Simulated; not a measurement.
# CaAlO4: from a guess to a relaxed structure

Where does this trial cell of CaAlO4 go when cell and atoms are let free?

Method: DFT PBE, scalar-relativistic, plane waves, PAW.

### Step 1. The system as given

It takes space group P4/mmm (No. 123, tetragonal). Conventional cell: a = 3.533 Å, b = 3.533 Å, c = 5.085 Å, α = 90.00°, β = 90.00°, γ = 90.00°. Around Ca (site symmetry 4/mmm) lie 8 O at 2.13 Å. Al (site symmetry 4/mmm) has 8 O at 2.23 Å as nearest neighbours. O (site symmetry 2mm) has 2 Ca at 2.13 Å and 2 Al at 2.23 Å as nearest neighbours.

Structure file:

```xyz
6
Lattice="3.5332 0.0000 0.0000 0.0000 3.5332 0.0000 0.0000 0.0000 5.0847" Properties=species:S:1:pos:R:3 pbc="T T T"
Ca    1.7666    1.7666    2.5423
Al    0.0000    0.0000    0.0000
O     1.7666    0.0000    3.7258
O     0.0000    1.7666    1.3589
O     1.7666    0.0000    1.3589
O     0.0000    1.7666    3.7258
```

Recipe of the guess: species swapped into a database cell of NaHoF4 (P4/mmm, No. 123), with Al on the Na sites, Ca on the Ho sites and O on the F sites. Its size is a rough estimate.

### Step 2. The guess as it stands, on a coarse mesh

input.yaml

```yaml
crystal:
  lattice:
    - [3.53322748, 0.0, 0.0]
    - [0.0, 3.53322748, 0.0]
    - [0.0, 0.0, 5.08468241]
  atoms:
    - { symbol: Ca, position: [0.5, 0.5, 0.5] }
    - { symbol: Al, position: [0.0, 0.0, 0.0] }
    - { symbol: O, position: [0.5, 0.0, 0.73274684] }
    - { symbol: O, position: [0.0, 0.5, 0.26725316] }
    - { symbol: O, position: [0.5, 0.0, 0.26725316] }
    - { symbol: O, position: [0.0, 0.5, 0.73274684] }
basis:
  ecutwfc: 420
kpoints:
  mp_grid: { grid: [6, 6, 4] }
hamiltonian:
  xc: pbe
scf:
  occupations: { method: gaussian, width: 0.1 }
  lower_state_search: "off"
output:
  forces: true
  stress: true
  eigenvalues: true
```

Started as:

```bash
$ dft run input.yaml --threads 1 --pin off --max-ram 2560MiB --backend cpu --events-out ev --progress --plain --runs-dir out
```

Log, cut to the lines that bear on the results:

```text
Warning: RAYON_NUM_THREADS=1 ignored (pool sized by the plan → 1); use --threads N
[...]
Pseudopotentials: kind: paw
Pseudopotential: Ca, paw, valence charge 10, recommended cutoff 420 eV (normal), Ca.paw
Pseudopotential: Al, paw, valence charge 3, recommended cutoff 420 eV (normal), Al.paw
Pseudopotential: O, paw, valence charge 6, recommended cutoff 420 eV (normal), O.paw
Functional definition: PBE
[...]
Crystal: 6 atoms, lattice volume = 63.476 Å³
Basis set: ecut = 420 eV, 1245 PW (Γ), exchange–correlation on 48×48×72 points (8 copies of the dense FFT grid, shifted against one another)
Bands: 25, of which v1, the nominal top of the filled ones, is band 19 counted from 1 (18 counted from 0)
Symmetry: 16 space group operations
Space group: P4/mmm (ITA 123), of the structure as read, at distance tolerance 4.0e-5 Å
k-points: 30 of 144
[...]
SCF iter   1: F=—  HF=-4620.420287 eV  |F-HF|=—  |Δ(HF+E_count)|=         —  Δρ=7.76e-3  dr2=2.41e-2  ethr=1.77e-3  ⟨swp⟩=7.7  Hψ=3999  notcnv=0  defer=17
[...]
SCF iter   7: F=-4620.416209 eV  HF=-4620.416209 eV  |F-HF|=6.91e-10  |Δ(HF+E_count)|=   1.98e-8  Δρ=4.87e-6  dr2=1.08e-8  ethr=2.70e-10  ⟨swp⟩=8.8  Hψ=3437  notcnv=0
[...]
SCF converged after 7 iterations
Free energy (F): -4620.416209 eV
[...]
E sigma→0 (E₀):  -4620.395915 eV
Entropy (-TS):   -0.040588 eV (-6.765 meV/atom)
Fermi energy:    6.493586 eV
[...]
--- Forces (eV/Å), atoms counted from 1 ---
  atom   1  Ca     0.00000000     0.00000000     0.00000000
  atom   2  Al     0.00000000     0.00000000     0.00000000
  atom   3  O      0.00000000     0.00000000     4.31310418
  atom   4  O      0.00000000     0.00000000    -4.31310418
  atom   5  O      0.00000000     0.00000000    -4.31310418
  atom   6  O      0.00000000     0.00000000     4.31310418
[...]
--- Stress (GPa, compression-positive) ---
       14.545177       0.000000       0.000000
        0.000000      14.545177       0.000000
        0.000000       0.000000      10.237518
  P = ⅓ Tr σ = 13.1093 GPa (131.093 kbar)
--- Band table (eV; the first three rows and the last of 30) ---
  k-point 0: bands = ["-28.8945", "-12.3252", "-11.3845", "-10.1982", "-10.1982", "-9.6084", "-8.6077", "-7.8266", "1.0501", "3.2344", "3.2344", "3.3236", "3.3501", "3.3501", "6.2498", "6.5028", "6.5028", "6.6415", "6.6415", "7.1356", "10.3993", "15.0656", "15.4715", "16.0958", "16.6696"]
[...]
```

Run time: 1.8 s. Hardware: 1 thread of Intel Xeon 6975P-C (Granite Rapids), shared host; peak memory 0.37 GiB.

Read-out: pressure 13.1 GPa, largest force 4.31 eV/Å, gap on this mesh none (metal). A guess like this is first relaxed loosely on the coarse mesh.

### Step 3. Spin check on a coarse mesh

input.yaml

```yaml
crystal:
  lattice:
    - [3.53322748, 0.0, 0.0]
    - [0.0, 3.53322748, 0.0]
    - [0.0, 0.0, 5.08468241]
  atoms:
    - { symbol: Ca, position: [0.5, 0.5, 0.5] }
    - { symbol: Al, position: [0.0, 0.0, 0.0] }
    - { symbol: O, position: [0.5, 0.0, 0.73274684], spin: 1.0 }
    - { symbol: O, position: [0.0, 0.5, 0.26725316], spin: 1.0 }
    - { symbol: O, position: [0.5, 0.0, 0.26725316], spin: 1.0 }
    - { symbol: O, position: [0.0, 0.5, 0.73274684], spin: 1.0 }
basis:
  ecutwfc: 420
kpoints:
  mp_grid: { grid: [6, 6, 4] }
hamiltonian:
  xc: pbe
scf:
  occupations: { method: gaussian, width: 0.1 }
  lower_state_search: "off"
output:
  forces: true
  stress: true
  eigenvalues: true
  populations: true
magnetization:
  spin_polarized: true
```

Started as:

```bash
$ dft run input.yaml --threads 1 --pin off --max-ram 2560MiB --backend cpu --events-out ev --progress --plain --runs-dir out
```

Log, cut to the lines that bear on the results:

```text
[...]
SCF converged after 15 iterations
Magnetization: 2.9923 μB (19.9961 up, 17.0039 down)
Absolute magnetization: 3.1760 μB (∫|ρ↑−ρ↓|, with the PAW one-centre terms)
Spin contamination: 0.0157 ħ² per cell (⟨S²⟩ above its minimum at these occupations)
Per-site moments (μB) at R_I (Å): [(0.03308113216934756, 0.8771289703786321), (-0.030679141397590523, 0.9193778645152162), (0.7198799205267588, 0.8771289703786321), (0.7198799205267586, 0.8771289703786321), (0.7198799205267586, 0.8771289703786321), (0.7198799205267586, 0.8771289703786321)]
Free energy (F): -4620.712968 eV
[...]
E sigma→0 (E₀):  -4620.704609 eV
Entropy (-TS):   -0.016718 eV (-2.786 meV/atom)
Fermi energy:    6.734813 eV
[...]
--- Forces (eV/Å), atoms counted from 1 ---
  atom   1  Ca     0.00000000     0.00000000     0.00000000
  atom   2  Al    -0.00000000     0.00000000     0.00000000
  atom   3  O      0.00000000     0.00000000     4.34339838
  atom   4  O      0.00000000     0.00000000    -4.34339838
  atom   5  O      0.00000000     0.00000000    -4.34339838
  atom   6  O      0.00000000     0.00000000     4.34339838
[...]
--- Stress (GPa, compression-positive) ---
       15.477078       0.000000       0.000000
        0.000000      15.477078       0.000000
        0.000000       0.000000      12.613797
  P = ⅓ Tr σ = 14.5227 GPa (145.227 kbar)
--- Band table (eV; the first three rows and the last of 60) ---
[... band rows left out ...]
[...]
--- Löwdin populations: 6 sites ---
  site symbol       q [e]    m [muB]
     0     Ca      8.2112     0.0133
     1     Al      1.8819    -0.1263
     2      O      6.6369     0.7820
     3      O      6.6369     0.7820
     4      O      6.6369     0.7820
     5      O      6.6369     0.7820
  spilling = 0.009714 (of n_electrons = 37.000000)
```

Wall time 5.5 s (1 thread of Intel Xeon 6975P-C (Granite Rapids), shared host); peak memory 0.4 GiB.

Per atom:

```tsv
atom	moment in the atom's sphere (μB)	Löwdin electrons
Ca1	0.03	8.21
Al2	-0.03	1.88
O3	0.72	6.64
O4	0.72	6.64
O5	0.72	6.64
O6	0.72	6.64
```

The Löwdin counts miss 0.36 of the 37 electrons, which the atomic orbitals do not span, so they are no charges.

The same cell is solved with trial moments on O. The largest site moment that stays is 0.72 μB and the cell's total 2.99 μB. The workflow keeps spin only above 0.25 μB on a site, so spin is kept from here on.

### Step 4. A loose first relaxation

Changes to input.yaml since step 3:

```diff
@@ -28 +28,6 @@
   spin_polarized: true
+relax:
+  adjacent_minimum: "off"
+  f_tol: 0.04
+  max_steps: 70
+  cell: { stress_tol: 0.4 }
```

Started as:

```bash
$ dft run input.yaml --threads 1 --pin off --max-ram 2560MiB --backend cpu --events-out ev --progress --plain --runs-dir out
```

Log:

```text
Warning: RAYON_NUM_THREADS=1 ignored (pool sized by the plan → 1); use --threads N
Engine: dft, x86_64-unknown-linux-gnu
[... 5 set-up lines as earlier in the session ...]
  parameter kappa = 0.804
  parameter beta = 0.06672455060314922
  exchange = pbe_x(kappa = kappa, mu = beta*pi^2/3)
  correlation = pbe_c(beta = beta)
Crystal: 6 atoms, lattice volume = 63.476 Å³
Basis set: ecut = 420 eV, 1245 PW (Γ), exchange–correlation on 48×48×72 points (8 copies of the dense FFT grid, shifted against one another)
Bands: 27, of which v1, the nominal top of the filled ones, is band 19 counted from 1 (18 counted from 0)
[... 2 set-up lines as earlier in the session ...]
Magnetic group: BNS 123.339 (UNI 999), of the structure as read, at distance tolerance 4.0e-5 Å
k-points: 30 of 144
Non-local potential: Ca, projectors of the file, l = 0: 3, l = 1: 2, l = 2: 2
Non-local potential: Al, projectors of the file, l = 0: 2, l = 1: 2, l = 2: 1
Non-local potential: O, projectors of the file, l = 0: 2, l = 1: 2, l = 2: 1
PAW form: soft (Blöchl's): semilocal exchange-correlation on the pseudo side does not see the compensation charge
PAW one-centre angular grid: Ca, 110 points (default); XC on 64 Gauss nodes
PAW one-centre angular grid: Al, 110 points (default); XC on 64 Gauss nodes
PAW one-centre angular grid: O, 110 points (default); XC on 64 Gauss nodes
Initial density: superposition of atomic densities (chi_scale 0.1, normalization cell, long waves kept (reshape's long-wave potential 0.04 eV rms))
Starting moments: Σ|m| = 4 μB on 4 of 6 sites
Initial wavefunctions: pseudopotential atomic-orbital guess
Functional: x = pbe(κ = 0.804, μ = 0.2195149727645171), c = pbe(β = 0.06672455060314922)
SCF iter   1: F=—  HF=-4626.024723 eV  |F-HF|=—  |Δ(HF+E_count)|=         —  Δρ=5.36e-2 (↑4.77e-2 ↓5.36e-2)  dr2=1.55e1  dr2_m=1.03e-1  M=2.966 μB ∫|m|=3.135 μB  β_m=0.30  ethr=3.10e-3  ⟨swp⟩=9.5  Hψ=9980  notcnv=0
preconditioner: auto → Kerker (q_TF=auto, 2.494 Å⁻¹)  [metal: Δε(μ)=0.042 eV  Ē_g=15.213 eV  σ=0.100 eV  W_gap=0.23  n_scr=16 (ndim 8)  ℏωp=27.6 eV  f_vac=0.000  D(μ)=1.95/eV (n_scr^D=14)]
spin=Collinear: Kerker preconditioning applied to the charge; magnetization (m = ρ↑ − ρ↓) channel mixes plain (no charge-response kernel on spin).
SCF iter   2: F=—  HF=-4623.880793 eV  |F-HF|=—  |Δ(HF+E_count)|=    2.14e0  Δρ=3.77e-2 (↑3.45e-2 ↓3.77e-2)  dr2=9.22e0  dr2_m=4.08e-2  M=2.977 μB ∫|m|=3.118 μB  β_m=0.30  ethr=3.10e-3  ⟨swp⟩=3.0  Hψ=3703  notcnv=0  defer=117
SCF iter   3: F=—  HF=-4620.928667 eV  |F-HF|=—  |Δ(HF+E_count)|=    2.95e0  Δρ=1.79e-2 (↑1.36e-2 ↓1.79e-2)  dr2=8.41e-1  dr2_m=3.02e-2  M=3.000 μB ∫|m|=3.152 μB  β_m=0.30  ethr=3.10e-3  ⟨swp⟩=3.8  Hψ=5404  notcnv=0  defer=168
SCF iter   4: F=—  HF=-4620.739455 eV  |F-HF|=—  |Δ(HF+E_count)|=   1.89e-1  Δρ=1.73e-2 (↑1.06e-2 ↓1.73e-2)  dr2=2.40e-1  dr2_m=3.16e-2  M=3.000 μB ∫|m|=3.168 μB  β_m=0.30  ethr=2.27e-3  ⟨swp⟩=3.1  Hψ=2499  notcnv=0  defer=169
SCF iter   5: F=—  HF=-4620.685872 eV  |F-HF|=—  |Δ(HF+E_count)|=   5.36e-2  Δρ=6.49e-3 (↑6.49e-3 ↓5.77e-3)  dr2=1.15e-2  dr2_m=1.85e-2  M=2.999 μB ∫|m|=3.170 μB  β_m=1.00  ethr=6.50e-4  ⟨swp⟩=2.4  Hψ=3156  notcnv=0  defer=155
SCF iter   6: F=—  HF=-4620.702796 eV  |F-HF|=—  |Δ(HF+E_count)|=   1.69e-2  Δρ=3.61e-3 (↑2.14e-3 ↓3.61e-3)  dr2=8.59e-3  dr2_m=2.53e-3  M=2.997 μB ∫|m|=3.184 μB  β_m=1.00  ethr=3.12e-5  ⟨swp⟩=2.0  Hψ=2747  notcnv=0  defer=155
SCF iter   7: F=—  HF=-4620.707021 eV  |F-HF|=—  |Δ(HF+E_count)|=   4.23e-3  Δρ=2.08e-3 (↑1.41e-3 ↓2.08e-3)  dr2=5.45e-3  dr2_m=3.05e-4  M=2.996 μB ∫|m|=3.184 μB  β_m=1.00  ethr=2.32e-5  ⟨swp⟩=2.6  Hψ=2277  notcnv=0  defer=155
SCF iter   8: F=—  HF=-4620.710511 eV  |F-HF|=—  |Δ(HF+E_count)|=   3.49e-3  Δρ=7.99e-4 (↑7.99e-4 ↓7.18e-4)  dr2=9.00e-4  dr2_m=2.65e-6  M=2.994 μB ∫|m|=3.180 μB  β_m=0.30  ethr=1.47e-5  ⟨swp⟩=2.0  Hψ=2904  notcnv=0  defer=155
Mixer restart at iter 8: flushing history
spin-set hold released at iteration 8 (site moments contracting): the magnetisation degrees of freedom join the quasi-Newton model from the next iteration; the mixer history was flushed
SCF iter   9: F=—  HF=-4620.711565 eV  |F-HF|=—  |Δ(HF+E_count)|=   1.05e-3  Δρ=6.03e-4 (↑6.03e-4 ↓4.05e-4)  dr2=6.10e-4  dr2_m=1.41e-5  M=2.994 μB ∫|m|=3.180 μB  β_m=0.65  ethr=2.43e-6  ⟨swp⟩=1.1  Hψ=1511  notcnv=0  defer=153
SCF iter  10: F=—  HF=-4620.712929 eV  |F-HF|=—  |Δ(HF+E_count)|=   1.36e-3  Δρ=4.18e-4 (↑1.67e-4 ↓4.18e-4)  dr2=2.07e-4  dr2_m=2.96e-5  M=2.993 μB ∫|m|=3.177 μB  β_m=0.82  ethr=1.65e-6  ⟨swp⟩=2.0  Hψ=2556  notcnv=0  defer=153
SCF iter  11: F=—  HF=-4620.712970 eV  |F-HF|=—  |Δ(HF+E_count)|=   4.12e-5  Δρ=1.40e-4 (↑7.09e-5 ↓1.40e-4)  dr2=2.28e-5  dr2_m=2.82e-6  M=2.992 μB ∫|m|=3.175 μB  β_m=0.91  ethr=5.60e-7  ⟨swp⟩=2.0  Hψ=2318  notcnv=0  defer=153
SCF iter  12: F=—  HF=-4620.712964 eV  |F-HF|=—  |Δ(HF+E_count)|=   6.31e-6  Δρ=8.13e-5 (↑4.05e-5 ↓8.13e-5)  dr2=8.77e-6  dr2_m=1.02e-6  M=2.992 μB ∫|m|=3.175 μB  β_m=0.96  ethr=6.15e-8  ⟨swp⟩=2.4  Hψ=2235  notcnv=0  defer=151
SCF iter  13: F=—  HF=-4620.712968 eV  |F-HF|=—  |Δ(HF+E_count)|=   4.43e-6  Δρ=3.89e-5 (↑3.01e-5 ↓3.89e-5)  dr2=2.13e-6  dr2_m=1.15e-7  M=2.992 μB ∫|m|=3.175 μB  β_m=0.90  ethr=2.37e-8  ⟨swp⟩=2.2  Hψ=2247  notcnv=0  defer=151
SCF iter  14: F=—  HF=-4620.712968 eV  |F-HF|=—  |Δ(HF+E_count)|=   1.77e-7  Δρ=7.43e-6 (↑7.43e-6 ↓6.10e-6)  dr2=1.93e-7  dr2_m=4.71e-9  M=2.992 μB ∫|m|=3.176 μB  β_m=0.95  ethr=5.76e-9  ⟨swp⟩=2.0  Hψ=2291  notcnv=0  defer=151
SCF iter  15: F=-4620.712968 eV  HF=-4620.712968 eV  |F-HF|=8.40e-9  |Δ(HF+E_count)|=   5.18e-9  Δρ=1.54e-6 (↑1.51e-6 ↓1.54e-6)  dr2=1.59e-8  dr2_m=1.04e-10  M=2.992 μB ∫|m|=3.176 μB  ethr=2.70e-10  ⟨swp⟩=10.4  Hψ=7732  notcnv=0
SCF 1 converged in 15 iterations: F = -4620.712968 eV  dr2 = 1.59e-8
relax step   1: F+E_penalty+E_count = -4620.71296820 eV  Δ(F+E_penalty+E_count) = +0.000e0 eV  max|allowed force component| = 4.343e0 eV/Å  Δτ_max = 0.0000 Å  P = +14.523 GPa  Ω = 63.476 Å³  (15 SCF iters, dr2 threshold 1.00e-7 eV, accepted)
[... from here on, the SCF cycles and remarks between the steps are left out ...]
relax step   2: F+E_penalty+E_count = -4622.99063087 eV  Δ(F+E_penalty+E_count) = -2.278e0 eV  max|allowed force component| = 1.590e0 eV/Å  Δτ_max = 0.1952 Å  P = +2.478 GPa  Ω = 65.286 Å³  energy of the carried Pulay correction = -8.195e-3 eV  (10 SCF iters, dr2 threshold 6.00e-7 eV, accepted)
relax step   3: F+E_penalty+E_count = -4623.43207259 eV  Δ(F+E_penalty+E_count) = -4.414e-1 eV  max|allowed force component| = 2.450e-1 eV/Å  Δτ_max = 0.1176 Å  P = +4.115 GPa  Ω = 64.669 Å³  energy of the carried Pulay correction = -5.430e-3 eV  (10 SCF iters, dr2 threshold 6.00e-7 eV, accepted)
relax step   4: F+E_penalty+E_count = -4623.45333651 eV  Δ(F+E_penalty+E_count) = -2.126e-2 eV  max|allowed force component| = 1.081e-1 eV/Å  Δτ_max = 0.0218 Å  P = +0.908 GPa  Ω = 66.194 Å³  energy of the carried Pulay correction = -1.222e-2 eV  (9 SCF iters, dr2 threshold 6.00e-7 eV, accepted)
relax step   5: F+E_penalty+E_count = -4623.45493753 eV  Δ(F+E_penalty+E_count) = -1.601e-3 eV  max|allowed force component| = 4.498e-2 eV/Å  Δτ_max = 0.0056 Å  P = -0.479 GPa  Ω = 66.802 Å³  energy of the carried Pulay correction = -1.488e-2 eV  (6 SCF iters, dr2 threshold 6.00e-7 eV, accepted)
relax step   6: F+E_penalty+E_count = -4623.45646248 eV  Δ(F+E_penalty+E_count) = -1.525e-3 eV  max|allowed force component| = 6.378e-3 eV/Å  Δτ_max = 0.0018 Å  P = +0.011 GPa  Ω = 66.592 Å³  energy of the carried Pulay correction = -1.397e-2 eV  (5 SCF iters, dr2 threshold 6.00e-7 eV, accepted)
relax step   7: F+E_penalty+E_count = -4623.47829932 eV  Δ(F+E_penalty+E_count) = -2.184e-2 eV  max|allowed force component| = 5.205e-3 eV/Å  Δτ_max = 0.0000 Å  P = +0.583 GPa  Ω = 66.592 Å³  stress off target by 7.29e-1 GPa  SCF on the basis re-selected at this cell (its energy is not comparable with the rows above)  (5 SCF iters)
relax step   8: F+E_penalty+E_count = -4623.47757984 eV  Δ(F+E_penalty+E_count) = +7.195e-4 eV  max|allowed force component| = 1.399e-3 eV/Å  Δτ_max = 0.0005 Å  P = +0.012 GPa  Ω = 66.869 Å³  energy of the carried Pulay correction = -1.371e-3 eV  (5 SCF iters, dr2 threshold 6.00e-7 eV, accepted)
relax step   9: F+E_penalty+E_count = -4623.47902436 eV  Δ(F+E_penalty+E_count) = -1.445e-3 eV  max|allowed force component| = 1.480e-3 eV/Å  Δτ_max = 0.0000 Å  P = +0.024 GPa  Ω = 66.869 Å³  stress off target by 4.30e-2 GPa  SCF on the basis re-selected at this cell (its energy is not comparable with the rows above)  (4 SCF iters)
basis re-selected at this cell: Δ(F+E_penalty+E_count) = -1.445e-3 eV, ΔP = +0.012 GPa vs the last step (what re-selecting the basis moved, of the pressure what is left beyond the Pulay correction that the steps carried, after the strain that the cell walked since its last selection, with what the two solves' SCF thresholds leave and, on support functions, any second-order correction that the steps lacked; it is no measure of the basis error at this ecutwfc). This SCF's stress stands 4.30e-2 GPa from its target on what of the cell is left free (relax.cell.stress_tol is 4.00e-1 GPa) and its largest allowed force component is 1.48e-3 eV/Å (relax.f_tol is 4.00e-2 eV/Å): within both
SCF converged after 4 iterations
Magnetization: 2.9910 μB (19.9955 up, 17.0045 down)
Absolute magnetization: 3.1394 μB (∫|ρ↑−ρ↓|, with the PAW one-centre terms)
Spin contamination: 0.0123 ħ² per cell (⟨S²⟩ above its minimum at these occupations)
Per-site moments (μB) at R_I (Å): [(0.03251901017012237, 0.9741322651413308), (-0.019569436455408554, 0.8601396788910132), (0.6845552460779745, 0.8468654918375078), (0.6845552460779745, 0.8468654918375078), (0.6845552460779746, 0.8468654918375078), (0.6845552460779745, 0.8468654918375078)]
Free energy (F): -4623.479024 eV
Harris-Foulkes:  -4623.479024 eV  (|F-HF|=2.04e-8)
Internal energy: -4623.467695 eV  (E = F + TS)
E sigma→0 (E₀):  -4623.473360 eV
Entropy (-TS):   -0.011329 eV (-1.888 meV/atom)
Fermi energy:    6.654641 eV
--- Per-component energies (eV) ---
  E_band       = -137.010839
  E_kinetic    = 1000.502646
  E_local      = -1966.294379  (includes V_loc(G=0)·N_el)
  E_nonlocal   = 265.845791
  E_hartree    = 674.272092
  E_xc         = -472.195594
  E_vxc        = -576.978900  (∫ρ·V_xc dr)
  E_paw        = -1955.746501  (= ΣΔE_a)
  E_vpaw       = -208.640164  (= ΣTr[D̂ρ^β])
  E_aug_tail   = 0.009575  (compensation charges beyond the density's cutoff)
  E_ewald      = -2169.861325
  E_smearing   = -0.011329  (= −TS)
  E_closure    = 0.000000  (closes the sum)
  Σ components = -4623.479024   (vs F -4623.479024, Δ=0.00e0)
--- Forces (eV/Å), atoms counted from 1 ---
  atom   1  Ca     0.00000000     0.00000000     0.00000000
  atom   2  Al    -0.00000000    -0.00000000     0.00000000
  atom   3  O      0.00000000     0.00000000     0.00147954
  atom   4  O      0.00000000     0.00000000    -0.00147954
  atom   5  O      0.00000000     0.00000000    -0.00147954
  atom   6  O      0.00000000     0.00000000     0.00147954
  max |Σ_I F_I| component: 6.94e-18 eV/Å
--- Stress (GPa, compression-positive) ---
        0.014503       0.000000       0.000000
        0.000000       0.014503       0.000000
        0.000000       0.000000       0.042952
  P = ⅓ Tr σ = 0.0240 GPa (0.240 kbar)
--- Band table (eV; the first three rows and the last of 60) ---
  k-point 0 ↑: bands = ["-31.2305", "-12.9959", "-12.7349", "-12.3100", "-12.3100", "-10.8725", "-9.8252", "-9.2375", "0.5629", "1.8491", "1.8491", "2.0508", "3.1280", "3.1280", "5.3137", "5.3137", "5.9280", "5.9280", "5.9934", "6.5763", "10.1892", "13.0389", "14.3143", "14.4814", "14.8949", "15.7964", "15.9597"]
[... 3 lines left out ...]
--- Relaxed structure (7 steps of the walk, 7 accepted, 2 SCFs on fresh bases) ---
  F+E_penalty+E_count = -4623.47902436 eV   max|allowed force component| = 1.480e-3 eV/Å   (the final SCF, on the basis selected at the relaxed cell)
  cell:  # Å, volume = 66.8692 Å³
    - [3.6300388693657784, 3.411717557513028e-34, 0.0]
    - [3.411717557513028e-34, 3.6300388693657784, 0.0]
    - [0.0, 0.0, 5.074623672718485]
  atoms:
    - { symbol: Ca, position: [0.5, 0.5, 0.49999999999999994] }
    - { symbol: Al, position: [1.9747787750792727e-34, 6.850232208493665e-36, -8.813468803466037e-19] }
    - { symbol: O, position: [0.5, -2.3704664635996764e-35, 0.7977182757436264] }
    - { symbol: O, position: [-1.280728374340455e-34, 0.5, 0.20228172425637359] }
    - { symbol: O, position: [0.5, -5.09592067690614e-35, 0.20228172425637359] }
    - { symbol: O, position: [-1.280728374340455e-34, 0.5, 0.7977182757436264] }
--- Löwdin populations: 6 sites ---
  site symbol       q [e]    m [muB]
     0     Ca      8.2460     0.0048
     1     Al      1.8495    -0.0950
     2      O      6.6395     0.7702
     3      O      6.6395     0.7702
     4      O      6.6395     0.7702
     5      O      6.6395     0.7702
  spilling = 0.009364 (of n_electrons = 37.000000)
```

It took 34 s on 1 thread of Intel Xeon 6975P-C (Granite Rapids), shared host; peak memory 0.42 GiB.

Step by step:

```csv
step,energy from step 1 (eV/cell),largest force component (eV/Å),pressure (GPa),volume (Å³)
1,0.0000,4.3434,14.52,63.48
2,-2.2777,1.5901,2.48,65.29
3,-2.7191,0.2450,4.12,64.67
4,-2.7404,0.1081,0.91,66.19
5,-2.7420,0.0450,-0.48,66.80
6,-2.7435,0.0064,0.01,66.59
7,-2.7653,0.0052,0.58,66.59
8,-2.7646,0.0014,0.01,66.87
9,-2.7661,0.0015,0.02,66.87
```

Step 1 is the start. Steps 7, 9 each repeat the geometry before them on a plane-wave basis chosen anew, so the energy can jump there without any move.

|  | before | after | change |
| --- | --- | --- | --- |
| a (Å) | 3.533 | 3.630 | +2.7 % |
| b (Å) | 3.533 | 3.630 | +2.7 % |
| c (Å) | 5.085 | 5.075 | -0.2 % |
| volume (Å³/atom) | 10.58 | 11.14 | +5.3 % |
| shortest distance (Å) | 2.126 | 2.053 | -3.5 % |
| space group (0.01 Å) | P4/mmm | P4/mmm | same |

Forces and stress were held to the start's 16 operations: a distortion of lower symmetry was not tested.

Site by site:

```tsv
atom	moment in the atom's sphere (μB)	Löwdin electrons
Ca1	0.03	8.25
Al2	-0.02	1.85
O3	0.68	6.64
O4	0.68	6.64
O5	0.68	6.64
O6	0.68	6.64
```

The Löwdin counts miss 0.35 of the 37 electrons, which the atomic orbitals do not span, so they are no charges.

(Continued in part 2 of 2.)
